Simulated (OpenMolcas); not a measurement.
# Au⁶⁺ among point charges: CASSCF and CASPT2 levels and susceptibility, part 2 of 2

Aim: the splitting of the states of Au⁶⁺ in the field of 3 point charges, its lowest levels with spin-orbit coupling and its magnetic susceptibility.

OpenMolcas 26.06; ANO-RCC-VDZP, DKH2, active space 5 electrons in 5 orbitals (5d), orbitals: per spin and parity. Surroundings: 3 point charges of -2.5 e arranged as a planar triangle (D3h), 1.91 Å from the ion. Earlier steps stand in the parts before.

### Step 7. CASPT2: IPEA 0.25, imaginary shift 0.1 (closed shells correlated: 4f 5s 5p)

a.inp reads:

```
>>> COPY JOB001 $Project.JobIph
&CASPT2
Multistate=1 1
Frozen=23
IPEA=0.25
Imaginary=0.1
MaxIter=60
WThr=0.0 0.3 0.05
PrWF=0.5
NoMix
>>> COPY JOB002 $Project.JobIph
&CASPT2
Multistate=24 1 2 3 4 5 6 7 8 9 10 11 12 13 14 15 16 17 18 19 20 21 22
23 24
NoMult
Frozen=23
IPEA=0.25
Imaginary=0.1
MaxIter=60
WThr=0.0 0.3 0.05
PrWF=0.5
NoMix
>>> COPY JOB003 $Project.JobIph
&CASPT2
Multistate=75 1 2 3 4 5 6 7 8 9 10 11 12 13 14 15 16 17 18 19 20 21 22
23 24 25 26 27 28 29 30 31 32 33 34 35 36 37 38 39 40 41 42 43 44 45 46
47 48 49 50 51 52 53 54 55 56 57 58 59 60 61 62 63 64 65 66 67 68 69 70
71 72 73 74 75
NoMult
Frozen=23
IPEA=0.25
Imaginary=0.1
MaxIter=60
WThr=0.0 0.3 0.05
PrWF=0.5
NoMix
```

Launch:

```bash
$ OMP_NUM_THREADS=1 MOLCAS_MEM=1689 MOLCAS_PROJECT=a pymolcas a.inp > a.log
```

Output:

```text
Orbital specifications:
      -----------------------

      Symmetry species                           1
                                                 a
      Frozen orbitals                           23
      Inactive orbitals                         11
      Active orbitals                            5
      Secondary orbitals                        20
      Deleted orbitals                           0
      Number of basis functions                 59
Type of calculation                        SS-CASPT2
      Fock operator                              state-specific
      IPEA shift                                 0.25
      Real shift                                 0.00
      Imaginary shift                            0.10
      The input orbitals will be transformed to quasi-canonical
Reference energy:      -18997.4269357140
      E2 (Non-variational):      -0.1825330867
      Shift correction:          -0.0000558458
      E2 (Variational):          -0.1825889325
      Total energy:          -18997.6095246464
      Residual norm:              0.0000008546
      Reference weight:           0.97030
      Contributions to the CASPT2 correlation energy
      Active & Virtual Only:         -0.0317060654
      One Inactive Excited:          -0.0882580488
      Two Inactive Excited:          -0.0625689726
::    CASPT2 Root  1     Total energy: -18997.60952465
Orbital specifications:
      -----------------------

      Symmetry species                           1
                                                 a
      Frozen orbitals                           23
      Inactive orbitals                         11
      Active orbitals                            5
      Secondary orbitals                        20
      Deleted orbitals                           0
      Number of basis functions                 59
Type of calculation                        SS-CASPT2
      Fock operator                              state-specific
      IPEA shift                                 0.25
      Real shift                                 0.00
      Imaginary shift                            0.10
      The input orbitals will be transformed to quasi-canonical
Reference energy:      -18997.3172500821
      E2 (Non-variational):      -0.1912277675
      Shift correction:          -0.0000612342
      E2 (Variational):          -0.1912890017
      Total energy:          -18997.5085390839
      Residual norm:              0.0000003277
      Reference weight:           0.96865
      Contributions to the CASPT2 correlation energy
      Active & Virtual Only:         -0.0362461198
      One Inactive Excited:          -0.0890720973
      Two Inactive Excited:          -0.0659095505
Reference energy:      -18997.3172500714
      E2 (Non-variational):      -0.1911104432
      Shift correction:          -0.0000610761
      E2 (Variational):          -0.1911715193
      Total energy:          -18997.5084215907
      Residual norm:              0.0000003273
      Reference weight:           0.96869
      Contributions to the CASPT2 correlation energy
      Active & Virtual Only:         -0.0362100669
      One Inactive Excited:          -0.0890169134
      Two Inactive Excited:          -0.0658834628
::    CASPT2 Root  1     Total energy: -18997.50853908
::    CASPT2 Root  2     Total energy: -18997.50842159
::    CASPT2 Root  3     Total energy: -18997.50670593
::    CASPT2 Root  4     Total energy: -18997.50661111
::    CASPT2 Root  5     Total energy: -18997.50391523
::    CASPT2 Root  6     Total energy: -18997.50391514
::    CASPT2 Root  7     Total energy: -18997.47364709
::    CASPT2 Root  8     Total energy: -18997.47364715
::    CASPT2 Root  9     Total energy: -18997.47147656
::    CASPT2 Root 10     Total energy: -18997.47158774
::    CASPT2 Root 11     Total energy: -18997.47091933
::    CASPT2 Root 12     Total energy: -18997.45741709
::    CASPT2 Root 13     Total energy: -18997.45747205
::    CASPT2 Root 14     Total energy: -18997.45324068
::    CASPT2 Root 15     Total energy: -18997.44620612
::    CASPT2 Root 16     Total energy: -18997.42231440
::    CASPT2 Root 17     Total energy: -18997.42231451
::    CASPT2 Root 18     Total energy: -18997.38388939
::    CASPT2 Root 19     Total energy: -18997.34789496
::    CASPT2 Root 20     Total energy: -18997.34789452
::    CASPT2 Root 21     Total energy: -18997.34479214
::    CASPT2 Root 22     Total energy: -18997.34467839
::    CASPT2 Root 23     Total energy: -18997.32480706
::    CASPT2 Root 24     Total energy: -18997.32490359
Orbital specifications:
      -----------------------

      Symmetry species                           1
                                                 a
      Frozen orbitals                           23
      Inactive orbitals                         11
      Active orbitals                            5
      Secondary orbitals                        20
      Deleted orbitals                           0
      Number of basis functions                 59
Type of calculation                        SS-CASPT2
      Fock operator                              state-specific
      IPEA shift                                 0.25
      Real shift                                 0.00
      Imaginary shift                            0.10
      The input orbitals will be transformed to quasi-canonical
Reference energy:      -18997.2501414717
      E2 (Non-variational):      -0.1936263653
      Shift correction:          -0.0000645456
      E2 (Variational):          -0.1936909109
      Total energy:          -18997.4438323826
      Residual norm:              0.0000002166
      Reference weight:           0.96796
      Contributions to the CASPT2 correlation energy
      Active & Virtual Only:         -0.0358534815
      One Inactive Excited:          -0.0932678667
      Two Inactive Excited:          -0.0645050171
Reference energy:      -18997.2455258849
      E2 (Non-variational):      -0.1935149289
      Shift correction:          -0.0000666213
      E2 (Variational):          -0.1935815502
      Total energy:          -18997.4391074351
      Residual norm:              0.0000002089
      Reference weight:           0.96773
      Contributions to the CASPT2 correlation energy
      Active & Virtual Only:         -0.0353636358
      One Inactive Excited:          -0.0947424228
      Two Inactive Excited:          -0.0634088704
::    CASPT2 Root  1     Total energy: -18997.44383238
::    CASPT2 Root  2     Total energy: -18997.43910744
::    CASPT2 Root  3     Total energy: -18997.43910817
::    CASPT2 Root  4     Total energy: -18997.43579045
::    CASPT2 Root  5     Total energy: -18997.43577680
::    CASPT2 Root  6     Total energy: -18997.43616168
::    CASPT2 Root  7     Total energy: -18997.43616528
::    CASPT2 Root  8     Total energy: -18997.43193519
::    CASPT2 Root  9     Total energy: -18997.43184841
::    CASPT2 Root 10     Total energy: -18997.43052927
::    CASPT2 Root 11     Total energy: -18997.43052767
::    CASPT2 Root 12     Total energy: -18997.42760993
::    CASPT2 Root 13     Total energy: -18997.42752773
::    CASPT2 Root 14     Total energy: -18997.42404490
::    CASPT2 Root 15     Total energy: -18997.42405538
::    CASPT2 Root 16     Total energy: -18997.42332582
::    CASPT2 Root 17     Total energy: -18997.42397162
::    CASPT2 Root 18     Total energy: -18997.41156701
::    CASPT2 Root 19     Total energy: -18997.41156702
::    CASPT2 Root 20     Total energy: -18997.40847423
::    CASPT2 Root 21     Total energy: -18997.40846605
::    CASPT2 Root 22     Total energy: -18997.41287887
::    CASPT2 Root 23     Total energy: -18997.41290004
::    CASPT2 Root 24     Total energy: -18997.40621860
::    CASPT2 Root 25     Total energy: -18997.40621803
::    CASPT2 Root 26     Total energy: -18997.39570622
::    CASPT2 Root 27     Total energy: -18997.39575644
::    CASPT2 Root 28     Total energy: -18997.39195722
::    CASPT2 Root 29     Total energy: -18997.39190838
::    CASPT2 Root 30     Total energy: -18997.38967432
```

This run took 24 s in all on 1 thread of Arm Neoverse V1, shared host.

SS-CASPT2: lowest energy less the reference's lowest, -0.1826 hartree; reference weights 0.963 to 0.970.

States without spin-orbit coupling:

| state | degeneracy | E (cm-1) | free-ion L (%) |
| --- | --- | --- | --- |
| 6A1 | 1 | 0 | S (100) |
| 4E | 2 | 22177 | G (55) |
| 4A2 | 1 | 22566 | G (79) |
| 4A1 | 1 | 22587 | G (79) |
| 4E | 2 | 23179 | D (42) |
| 4E | 2 | 29822 | G (78) |
| 4E | 2 | 30286 | G (100) |
| 4A1 | 1 | 30420 | G (100) |
| 4E | 2 | 33378 | D (60) |
| 4A2 | 1 | 34300 | P (100) |
| 4A1 | 1 | 35844 | D (100) |
| 2A1 | 1 | 36365 | I (61) |
| 2E | 2 | 37402 | I (69) |
| 2E | 2 | 38048 | I (48) |
| 2A2 | 1 | 38130 | I (57) |
| 2A1 | 1 | 38133 | I (57) |
| 2E | 2 | 38986 | I (72) |
| 2E | 2 | 39285 | F (40) |
| 2A1 | 1 | 39926 | F (76) |
| 2A2 | 1 | 39944 | F (76) |
| 2E | 2 | 40707 | G (31) |
| 2A1 | 1 | 40724 | D (45) |
| 2A2 | 1 | 40866 | F (71) |
| 4E | 2 | 41088 | P (53) |

With spin-orbit coupling:

| E (cm-1) | Degeneracy | Label | 2S+1 | g |
| --- | --- | --- | --- | --- |
| 0 | 2 | E1/2 | 6 | 1.80 5.41 5.41 |
| 910 | 2 | E3/2 | 6 | 0.00 0.00 5.53 |
| 2010 | 2 | E1/2 | 6 | 0.00 0.00 9.51 |
| 13730 | 2 | E1/2 | 4 | 0.69 3.65 3.65 |
| 16650 | 2 | E3/2 | 4 | 0.00 0.00 1.93 |
| 18320 | 2 | E1/2 | 4 | 1.77 3.61 3.61 |
| 21730 | 2 | E1/2 | 4 | 0.04 0.04 4.81 |
| 21930 | 2 | E3/2 | 4 | 0.00 0.00 2.54 |
| 24060 | 2 | E1/2 | 4 | 0.03 0.03 7.74 |
| 25270 | 2 | E1/2 | 2 | 0.01 0.01 4.43 |
| 26170 | 2 | E1/2 | 4 | 1.03 1.17 1.17 |
| 27780 | 2 | E3/2 | 4 | 0.00 0.00 11.02 |
| 28520 | 2 | E3/2 | 4 | 0.00 0.00 3.66 |
| 28520 | 2 | E1/2 | 4 | 0.00 0.00 5.50 |
| 30120 | 2 | E1/2 | 4 | 1.49 2.92 2.92 |
| 30240 | 2 | E3/2 | 4 | 0.00 0.00 3.62 |
| 30330 | 2 | E1/2 | 4 | 0.01 0.01 8.14 |
| 30840 | 2 | E1/2 | 4 | 0.91 4.04 4.04 |
| 31280 | 2 | E1/2 | 4 | 1.28 3.36 3.36 |
| 33110 | 2 | E3/2 | 4 | 0.00 0.00 4.65 |
| 33270 | 2 | E1/2 | 4 | 0.00 0.00 13.27 |
| 34140 | 2 | E1/2 | 4 | 0.00 0.00 8.51 |
| 34510 | 2 | E1/2 | 4 | 0.00 0.00 7.27 |
| 34830 | 2 | E1/2 | 4 | 0.26 1.34 1.34 |

Powder χT (cm³ K/mol): 1.94 at 2 K, 1.94 at 5 K, 1.96 at 10 K, 1.98 at 20 K, 2.06 at 50 K, 2.18 at 100 K, 2.31 at 150 K, 2.43 at 200 K, 2.55 at 250 K, 2.66 at 300 K.

### Step 8. The methods side by side

A. CASSCF
B. SS-CASPT2, IPEA 0.25, imaginary shift 0.1 (closed shells correlated: 4f 5s 5p)

| method | ground state | first gap with spin-orbit (cm-1) | χT at 300 K |
| --- | --- | --- | --- |
| A | 6A1 | 714.9 | 2.94 |
| B | 6A1 | 913.9 | 2.66 |

### Step 9. Summary of results

This closing draws on all 2 parts.

| quantity | value |
| --- | --- |
| method | SS-CASPT2, IPEA 0.25, imaginary shift 0.1 (closed shells correlated: 4f 5s 5p) |
| spin-free ground state | 6A1, 1-fold in its orbital part |
| lowest level | 2-fold E1/2, g = 1.80, 5.41, 5.41 |
| next level | 913.9 cm⁻¹ |
| χT at 300 K | 2.66 cm³ K/mol |
| effective moment at 300 K | 4.61 μB |

Cost by method:

| method | time of its own steps | time with the reference |
| --- | --- | --- |
| A. CASSCF | 28 s | 28 s |
| B. SS-CASPT2, IPEA 0.25, imaginary shift 0.1, +4f 5s 5p | 24 s | 51 s |

Times are of one thread on a shared host.

**Reading.** The spin-free ground state (6A1) comes to 100 % from free-ion S terms and keeps the highest spin of the shell. χT at 300 K is 2.66, against 4.39 cm³ K/mol for the spin alone, so spin-orbit coupling lowers it. An active space of the d shell alone favours high spin; real ions in strong fields can be low spin. CASPT2 does not keep the components of a term degenerate, and the means are used. The field of point charges can differ much from that of real complexes. With metal d orbitals alone active, the gaps between spin states are rough; where two lie within a few thousand cm-1, their order is open. Point charges carry no covalency, so the field is a model and not that of real ligands.
